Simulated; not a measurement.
Program: an electronic-structure code.

input.yaml

```yaml
accuracy: low
crystal:
  lattice:
    - [5.678356, 0.0, 0.0]
    - [0.0, 10.691773, 0.0]
    - [0.0, 0.0, 19.258767]
  atoms:
    - { symbol: Zr, position: [0.0, 0.0, 0.0519244] }
    - { symbol: Zr, position: [0.75, 0.75, 0.1256357] }
    - { symbol: O, position: [0.5, 0.7016075, 0.0519244] }
    - { symbol: O, position: [0.0, 0.7983925, 0.0519244] }
    - { symbol: O, position: [0.75, 0.5483925, 0.1256357] }
    - { symbol: O, position: [0.75, 0.9516075, 0.1256357] }
    - { symbol: Zr, position: [0.5, 0.5, 0.0519244] }
    - { symbol: Zr, position: [0.25, 0.25, 0.1256357] }
    - { symbol: O, position: [0.0, 0.2016075, 0.0519244] }
    - { symbol: O, position: [0.5, 0.2983925, 0.0519244] }
    - { symbol: O, position: [0.25, 0.0483925, 0.1256357] }
    - { symbol: O, position: [0.25, 0.4516075, 0.1256357] }
    - { symbol: Zr, position: [0.5, 0.0, 0.199347] }
    - { symbol: Zr, position: [0.25, 0.75, 0.2730584] }
    - { symbol: O, position: [1.0, 0.7016075, 0.199347] }
    - { symbol: O, position: [0.5, 0.7983925, 0.199347] }
    - { symbol: O, position: [0.25, 0.5483925, 0.2730584] }
    - { symbol: O, position: [0.25, 0.9516075, 0.2730584] }
    - { symbol: Zr, position: [1.0, 0.5, 0.199347] }
    - { symbol: Zr, position: [0.75, 0.25, 0.2730584] }
    - { symbol: O, position: [0.5, 0.2016075, 0.199347] }
    - { symbol: O, position: [1.0, 0.2983925, 0.199347] }
    - { symbol: O, position: [0.75, 0.0483925, 0.2730584] }
    - { symbol: O, position: [0.75, 0.4516075, 0.2730584] }
    - { symbol: Si, position: [0.4827291, -0.0111467, 0.4782375], spin: 1.0 }
    - { symbol: H, position: [0.6408196, -0.1212002, 0.4897647] }
    - { symbol: H, position: [0.5831361, 0.1165905, 0.4897647] }
    - { symbol: H, position: [0.2242317, -0.0288303, 0.4897647] }
magnetization:
  spin_polarized: true
basis:
  ecutwfc: 420.0
kpoints:
  mp_grid: { grid: [2, 1, 1] }
hamiltonian:
  xc: lda
  pseudopotentials: { kind: paw, paw: { folder: soft_1 } }
scf:
  occupations: { method: fermi_dirac, width: 0.02 }
  lower_state_search: "off"
  max_iter: 81
md:
  timestep: 0.5
  n_steps: 25
  ensemble: nve
  initial_velocities: zero
  seed: 607386
  initial_site_velocities:
    - { site: 24, velocity: [0.005387, 0.0, -0.014802] }
    - { site: 25, velocity: [0.005387, 0.0, -0.014802] }
    - { site: 26, velocity: [0.005387, 0.0, -0.014802] }
    - { site: 27, velocity: [0.005387, 0.0, -0.014802] }
  constraints: [{ sites: [0, 2, 3, 6, 8, 9] }]
  temperature_schedule: [{ n_steps: 10, end_temperature: 100.0 }]
```

Launched with:

```bash
$ dft run input.yaml --threads 4 --pin off --max-ram 10240MiB --backend cpu --events-out ev --progress --plain --runs-dir out
```

What does the program answer?

The input was rejected before any iteration.

```
Error: invalid value for `md.temperature_schedule`: only applies to ensemble: nvt_langevin, nvt_nose_hoover or npt_langevin, whose set-point it moves — drop it or switch ensemble
```

The LDA dynamics run behind this (28 atoms in its input) lasted 0.09 s of wall time on 4 threads of Arm Neoverse V2, with a peak memory of 0.073 GiB. The host was shared, and the program was a development build.
